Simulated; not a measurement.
# YZr3: further runs on a relaxed guess

This session takes a relaxed cell of YZr3 and sets out to see whether it has a gap, which orbitals make up the states near it and how charge is shared, tighten the relaxation, compute its phonons and repeat the electronic structure at other levels of theory.

Program: an electronic-structure code. Level of theory: DFT PBE, scalar-relativistic, plane waves, PAW, unless a step names another level. These are calculated values, not measurements.

1 further run of the same task is left out (set aside as unsound or not needed).

### 1 Starting point

The structure is tetragonal, space group P4/mmm (No. 123). Conventional cell: a = 3.212 Å, b = 3.212 Å, c = 9.799 Å, α = 90.00°, β = 90.00°, γ = 90.00°. Y (site symmetry 4/mmm) is surrounded by 4 Y at 3.21 Å and 8 Zr at 3.51 Å. Around Zr (site symmetry 4mm) lie 8 Zr at 3.18 to 3.21 Å and 4 Y at 3.51 Å. Zr (site symmetry 4/mmm) is surrounded by 12 Zr at 3.18 to 3.21 Å.

As a file:

```xyz
4
Lattice="3.2125 0.0000 0.0000 0.0000 3.2125 0.0000 0.0000 0.0000 9.7987" Properties=species:S:1:pos:R:3 pbc="T T T"
Y     0.0000    0.0000    0.0000
Zr    1.6062    1.6062    7.1186
Zr    0.0000    0.0000    4.8993
Zr    1.6062    1.6062    2.6801
```

It is the end of an earlier relaxation with the same method, from a database cell with other species swapped in; it is a trial structure. At a tolerance of 0.05 Å it has space group P4/mmm (No. 123); it has 25.28 Å³/atom, an uncorrected energy of +0.09 eV/atom over the elements.

### 2 Electronic structure at the relaxed geometry

input.yaml reads:

```yaml
crystal:
  lattice:
    - [3.2124719328, 0.0, 0.0]
    - [0.0, 3.2124719328, 0.0]
    - [0.0, 0.0, 9.7986631188]
  atoms:
    - { symbol: "Y", position: [0.0, 0.0, 0.0] }
    - { symbol: Zr, position: [0.5, 0.5, 0.7264849016] }
    - { symbol: Zr, position: [0.0, 0.0, 0.5] }
    - { symbol: Zr, position: [0.5, 0.5, 0.2735150984] }
basis:
  ecutwfc: 420
kpoints:
  mp_grid: { grid: [14, 14, 6] }
  band_path:
    path:
      - [[0.0, 0.0, 0.0], [0.0, 0.5, 0.0], [0.5, 0.5, 0.0], [0.0, 0.0, 0.0], [0.0, 0.0, 0.5], [0.0, 0.5, 0.5], [0.5, 0.5, 0.5], [0.0, 0.0, 0.5]]
      - [[0.0, 0.5, 0.0], [0.0, 0.5, 0.5]]
      - [[0.5, 0.5, 0.0], [0.5, 0.5, 0.5]]
    npoints: 14
hamiltonian:
  xc: pbe
scf:
  occupations: { method: gaussian, width: 0.1 }
  n_extra_bands: 10
output:
  forces: true
  stress: true
  eigenvalues: true
  populations: true
  dos: { projected: true, de: 0.02, nscf_kmesh: { grid: [17, 17, 8] } }
  bader: true
  write_density: true
  write_potential: true
  elf: true
  volumetric_format: npy
```

On the command line:

```bash
> dft run input.yaml --threads 1 --pin off --max-ram 2560MiB --backend cpu --events-out ev --progress --plain --runs-dir out
```

Log:

```text
Warning: RAYON_NUM_THREADS=1 ignored (pool sized by the plan → 1); use --threads N
scf.n_extra_bands = 10 over 24 filled bands (N_el = 47.0): the run solves 34 bands
Engine: dft, aarch64-unknown-linux-gnu
Pseudopotentials: kind: paw
Pseudopotential: Y, paw, valence charge 11, recommended cutoff 420 eV (normal), Y.paw
Pseudopotential: Zr, paw, valence charge 12, recommended cutoff 420 eV (normal), Zr.paw
Functional definition: PBE
  parameter kappa = 0.804
  parameter beta = 0.06672455060314922
  exchange = pbe_x(kappa = kappa, mu = beta*pi^2/3)
  correlation = pbe_c(beta = beta)
Crystal: 4 atoms, lattice volume = 101.122 Å³
Basis set: ecut = 420 eV, 1985 PW (Γ), exchange–correlation on 48×48×144 points (8 copies of the dense FFT grid, shifted against one another)
Bands: 34, of which v1, the nominal top of the filled ones, is band 24 counted from 1 (23 counted from 0)
Symmetry: 16 space group operations
Space group: P4/mmm (ITA 123), of the structure as read, at distance tolerance 4.7e-5 Å
k-points: 144 of 1176
Non-local potential: Y, projectors of the file, l = 0: 3, l = 1: 2, l = 2: 2, l = 3: 1
Non-local potential: Zr, projectors of the file, l = 0: 3, l = 1: 2, l = 2: 2, l = 3: 2
PAW form: soft (Blöchl's): semilocal exchange-correlation on the pseudo side does not see the compensation charge
PAW one-centre angular grid: Y, 590 points (default); XC on 64 Gauss nodes
PAW one-centre angular grid: Zr, 590 points (default); XC on 64 Gauss nodes
Initial density: superposition of atomic densities (neutral atoms: chi_scale 0, normalization atom), corrected by the library's trained network
Initial wavefunctions: pseudopotential atomic-orbital guess
Functional: x = pbe(κ = 0.804, μ = 0.2195149727645171), c = pbe(β = 0.06672455060314922)
SCF iter   1: F=—  HF=-16399.826647 eV  |F-HF|=—  |Δ(HF+E_count)|=         —  Δρ=4.16e-3  dr2=2.15e-1  ethr=1.77e-3  ⟨swp⟩=4.4  Hψ=16980  notcnv=0  defer=5
preconditioner: auto → Kerker (q_TF=auto, 2.401 Å⁻¹)  [metal: Δε(μ)=0.005 eV  Ē_g=3.523 eV  σ=0.100 eV  W_gap=0.03  n_scr=26 (ndim 8)  ℏωp=14.3 eV  f_vac=0.000  D(μ)=6.34/eV (n_scr^D=66)]
SCF iter   2: F=—  HF=-16399.818495 eV  |F-HF|=—  |Δ(HF+E_count)|=   8.15e-3  Δρ=2.16e-3  dr2=4.50e-2  ethr=4.58e-4  ⟨swp⟩=1.0  Hψ=6048  notcnv=0  defer=6
SCF iter   3: F=—  HF=-16399.817016 eV  |F-HF|=—  |Δ(HF+E_count)|=   1.48e-3  Δρ=4.98e-4  dr2=2.82e-4  ethr=9.58e-5  ⟨swp⟩=1.0  Hψ=4433  notcnv=0  defer=6
SCF iter   4: F=—  HF=-16399.817024 eV  |F-HF|=—  |Δ(HF+E_count)|=   7.93e-6  Δρ=1.33e-4  dr2=3.59e-5  ethr=5.99e-7  ⟨swp⟩=2.4  Hψ=6357  notcnv=0  defer=6
SCF iter   5: F=—  HF=-16399.817033 eV  |F-HF|=—  |Δ(HF+E_count)|=   8.67e-6  Δρ=3.22e-5  dr2=8.09e-7  ethr=7.63e-8  ⟨swp⟩=1.4  Hψ=4542  notcnv=0  defer=6
SCF iter   6: F=-16399.817033 eV  HF=-16399.817033 eV  |F-HF|=1.92e-8  |Δ(HF+E_count)|=   5.49e-8  Δρ=4.86e-6  dr2=3.79e-8  ethr=2.13e-10  ⟨swp⟩=12.0  Hψ=32896  notcnv=0
SCF 1 converged in 6 iterations: F = -16399.817033 eV  dr2 = 3.79e-8
NSCF: frozen V_eff on 129 k-points
NSCF: frozen V_eff on 225 k-points
SCF converged after 6 iterations
Free energy (F): -16399.817033 eV
Harris-Foulkes:  -16399.817033 eV  (|F-HF|=1.92e-8)
Internal energy: -16399.784947 eV  (E = F + TS)
E sigma→0 (E₀):  -16399.800990 eV
Entropy (-TS):   -0.032086 eV (-8.022 meV/atom)
Fermi energy:    12.665062 eV
--- Per-component energies (eV) ---
  E_band       = -419.813514
  E_kinetic    = 1302.845980
  E_local      = -2665.334224  (includes V_loc(G=0)·N_el)
  E_nonlocal   = 292.255287
  E_hartree    = 857.999095
  E_xc         = -657.250927
  E_vxc        = -770.464087  (∫ρ·V_xc dr)
  E_paw        = -11687.868846  (= ΣΔE_a)
  E_vpaw       = -295.121062  (= ΣTr[D̂ρ^β])
  E_aug_tail   = 0.000077  (compensation charges beyond the density's cutoff)
  E_ewald      = -3842.431388
  E_smearing   = -0.032086  (= −TS)
  E_closure    = 0.000000  (closes the sum)
  Σ components = -16399.817033   (vs F -16399.817033, Δ=0.00e0)
--- Forces (eV/Å), atoms counted from 1 ---
  atom   1  Y     -0.00000000    -0.00000000     0.00000000
  atom   2  Zr     0.00000000     0.00000000    -0.00199074
  atom   3  Zr    -0.00000000    -0.00000000     0.00000000
  atom   4  Zr     0.00000000     0.00000000     0.00199074
  max |Σ_I F_I| component: 2.32e-30 eV/Å
--- Stress (GPa, compression-positive) ---
       -0.038719       0.000000       0.000000
        0.000000      -0.038719       0.000000
        0.000000       0.000000      -0.039077
  P = ⅓ Tr σ = -0.0388 GPa (-0.388 kbar)
--- Band table (eV; the first three rows and the last of 144) ---
  k-point 0: bands = ["-36.0991", "-36.0613", "-35.9200", "-29.7401", "-14.3979", "-14.1206", "-13.9442", "-13.9442", "-13.8458", "-13.8458", "-13.7277", "-13.6633", "-13.6633", "-9.7126", "-9.4053", "-9.4053", "7.3344", "9.2058", "9.2919", "9.9487", "10.6782", "11.7631", "12.3226", "13.1869", "13.4579", "13.7813", "13.8906", "13.8906", "15.1915", "15.2338", "15.2338", "15.7069", "16.0898", "16.0898"]
  k-point 1: bands = ["-36.0991", "-36.0614", "-35.9200", "-29.7401", "-14.3970", "-14.1224", "-13.9441", "-13.9441", "-13.8458", "-13.8458", "-13.7268", "-13.6633", "-13.6633", "-9.7127", "-9.4053", "-9.4053", "7.3943", "8.7884", "9.6262", "9.9912", "10.6898", "11.6771", "12.4494", "13.1431", "13.4001", "13.9108", "13.9108", "13.9409", "15.0735", "15.1016", "15.1016", "15.6386", "16.1276", "16.2980"]
  k-point 2: bands = ["-36.0990", "-36.0614", "-35.9200", "-29.7401", "-14.3953", "-14.1259", "-13.9440", "-13.9440", "-13.8460", "-13.8460", "-13.7249", "-13.6632", "-13.6632", "-9.7128", "-9.4054", "-9.4054", "7.5626", "8.3531", "9.8006", "10.1181", "10.7153", "11.5492", "12.7001", "13.1332", "13.2411", "13.9571", "13.9571", "14.2343", "14.8301", "14.9031", "14.9031", "15.4656", "16.1325", "16.7272"]
  k-point 143: bands = ["-35.9712", "-35.9709", "-35.8663", "-29.5792", "-14.4624", "-14.4624", "-14.2839", "-14.2839", "-14.0217", "-14.0217", "-14.0074", "-13.9981", "-13.9038", "-10.0939", "-10.0939", "-9.5241", "10.1214", "10.2104", "10.6546", "10.7351", "10.9491", "10.9491", "11.5699", "11.5699", "14.2103", "14.2103", "14.4483", "14.4483", "15.9273", "16.0165", "16.5124", "16.6342", "18.2046", "18.2089"]
--- Löwdin populations: 4 sites ---
  site symbol       q [e]
     0      Y     11.0028
     1     Zr     11.9108
     2     Zr     11.9082
     3     Zr     11.9108
  spilling = 0.005689 (of n_electrons = 47.000000)
--- Bader charges: 4 sites ---
  site symbol  charge [e]  shift [e]
     0      Y      0.6492     0.0000
     1     Zr     -0.3814     0.0000
     2     Zr      0.1136     0.0000
     3     Zr     -0.3814     0.0000
  estimated error of the sums over rays = 3.5e-4 e
```

It took 64 s on 1 thread of Arm Neoverse V2, shared host; peak memory 0.74 GiB.

Per atom:

| atom | Löwdin electrons | Bader charge (e) | Bader volume (Å³) |
| --- | --- | --- | --- |
| Y1 | 11.00 | +0.65 | 22.9 |
| Zr2 | 11.91 | -0.38 | 27.9 |
| Zr3 | 11.91 | +0.11 | 22.4 |
| Zr4 | 11.91 | -0.38 | 27.9 |

The Löwdin counts miss 0.27 of the 47 electrons, which the atomic orbitals do not span, so they are no charges.

bands.tsv at the labelled points (eV, zero at the Fermi level; the bands nearest the Fermi level):

```tsv
point	band 20	band 21	band 22	band 23	band 24	band 25	band 26	band 27
Γ	-2.72	-1.99	-0.90	-0.34	0.52	0.79	1.12	1.23
X	-1.54	-0.55	-0.48	-0.13	0.15	0.68	0.93	1.01
M	-1.91	-1.68	-1.57	-0.28	-0.28	0.05	0.05	2.04
Γ	-2.72	-1.99	-0.90	-0.34	0.52	0.79	1.12	1.23
Z	-2.48	-1.94	-1.17	0.24	0.41	0.49	1.32	1.32
R	-1.94	-0.05	-0.04	0.24	0.34	0.49	0.54	0.74
A	-1.93	-1.72	-1.72	-1.09	-1.09	1.54	1.54	1.78
Z	-2.48	-1.94	-1.17	0.24	0.41	0.49	1.32	1.32
X	-1.54	-0.55	-0.48	-0.13	0.15	0.68	0.93	1.01
R	-1.94	-0.05	-0.04	0.24	0.34	0.49	0.54	0.74
M	-1.91	-1.68	-1.57	-0.28	-0.28	0.05	0.05	2.04
A	-1.93	-1.72	-1.72	-1.09	-1.09	1.54	1.54	1.78
```

States per cell in windows of 1 eV, from dos.tsv and pdos.tsv (zero at the Fermi level):

```
from  to  total  Y 4d  Zr 5s  Zr 4d
  -5  -4   0.40  0.00   0.29   0.01
  -4  -3   0.91  0.03   0.55   0.11
  -3  -2   3.42  0.33   0.88   1.85
  -2  -1   4.96  0.74   0.27   3.62
  -1   0   5.25  1.08   0.16   3.68
   0   1   6.58  1.50   0.33   4.14
   1   2   4.84  0.83   0.14   3.57
   2   3   4.53  0.89   0.09   3.35
```

The solved bands begin to run out at 3.1 eV, so nothing above is shown.

Below -5 eV lie 32 or so more states.

Density in a lattice plane of the grid's cell (edges 3.21 and 9.80 Å, at 0.000 of the third edge), which holds Y and Zr.

Values in e/Å³, 12 rows by 6 columns:
```
1.26 0.62 0.17 0.12 0.17 0.62
0.11 0.11 0.12 0.13 0.12 0.11
0.12 0.12 0.14 0.15 0.14 0.12
0.15 0.15 0.17 0.19 0.17 0.15
1.45 0.71 0.23 0.19 0.23 0.71
2.96 3.43 0.46 0.17 0.46 3.43
1.45 0.71 0.23 0.19 0.23 0.71
0.15 0.15 0.17 0.19 0.17 0.15
0.12 0.12 0.14 0.15 0.14 0.12
0.11 0.11 0.12 0.13 0.12 0.11
1.26 0.62 0.17 0.12 0.17 0.62
3.15 2.98 0.42 0.11 0.42 2.98
```
Columns run along the first of these edges and rows up along the second, over one cell in 6 and 12 even steps from the bottom left corner. Atoms in the plane (fractional): Y at (0.00, 0.00), Zr at (0.00, 0.50).

ELF in the same plane.

Ten even steps from '0' (0.04) to '9' (0.84):
```
99611169
53125213
11356531
66543456
87422247
76543456
23567653
42257522
89524259
07712177
89524259
42257522
23567653
76543456
87422247
66543456
11356531
53125213
99611169
39810189
```
Columns run along the first of these edges and rows up along the second, over one cell in 8 and 20 even steps from the bottom left corner. Atoms in the plane (fractional): Y at (0.00, 0.00), Zr at (0.00, 0.50).

Both are smooth fields of the valence electrons: close to the nuclei they are not physical.

Outside the cores ELF peaks at 0.71 between the atoms, 1.9 Å from Zr.

### 3 A further run, with the input changed

input.yaml reads:

```yaml
crystal:
  lattice:
    - [3.2124719328, 0.0, 0.0]
    - [0.0, 3.2124719328, 0.0]
    - [0.0, 0.0, 9.7986631188]
  atoms:
    - { symbol: "Y", position: [0.0, 0.0, 0.0] }
    - { symbol: Zr, position: [0.5, 0.5, 0.7264849016] }
    - { symbol: Zr, position: [0.0, 0.0, 0.5] }
    - { symbol: Zr, position: [0.5, 0.5, 0.2735150984] }
basis:
  ecutwfc: "400 K"
kpoints:
  mp_grid: { grid: [14, 14, 6] }
hamiltonian:
  xc: pbe
scf:
  occupations: { method: gaussian, width: 0.1 }
  max_iter: 50
output:
  forces: true
  eigenvalues: true
  stress: true
```

On the command line:

```bash
> dft run input.yaml --threads 1 --pin off --max-ram 2560MiB --backend cpu --events-out ev --progress --plain --runs-dir out
```

Log:

```text
Error: inconsistent input (basis.ecutwfc, kpoints): the smallest per-k basis holds n_pw = 0 plane waves (k-point 1, counted from 0 among those solved) but the deck needs at least 25 band(s) per channel, and no run solves more bands than the smallest per-k basis has plane waves; raise basis.ecutwfc until the smallest per-k basis, which caps the automatic band count, holds at least 25 plane waves
```

Wall time 0.06 s (1 thread of Arm Neoverse V2, shared host); peak memory 0.074 GiB.

### 4 Why it ended so

The run ended at the input check. It says: «inconsistent input (basis.ecutwfc, kpoints): the smallest per-k basis holds n_pw = 0 plane waves (k-point 1, counted from 0 among those solved) but the deck needs at least 25 band(s) per channel ...»

The suspect setting: basis.ecutwfc is 400 K. A slip in the unit of the value. At this value the smallest basis holds 0 plane waves, fewer than the 25 bands to be solved.

What to do: set basis.ecutwfc to 420.

[end of part 1 of 3]
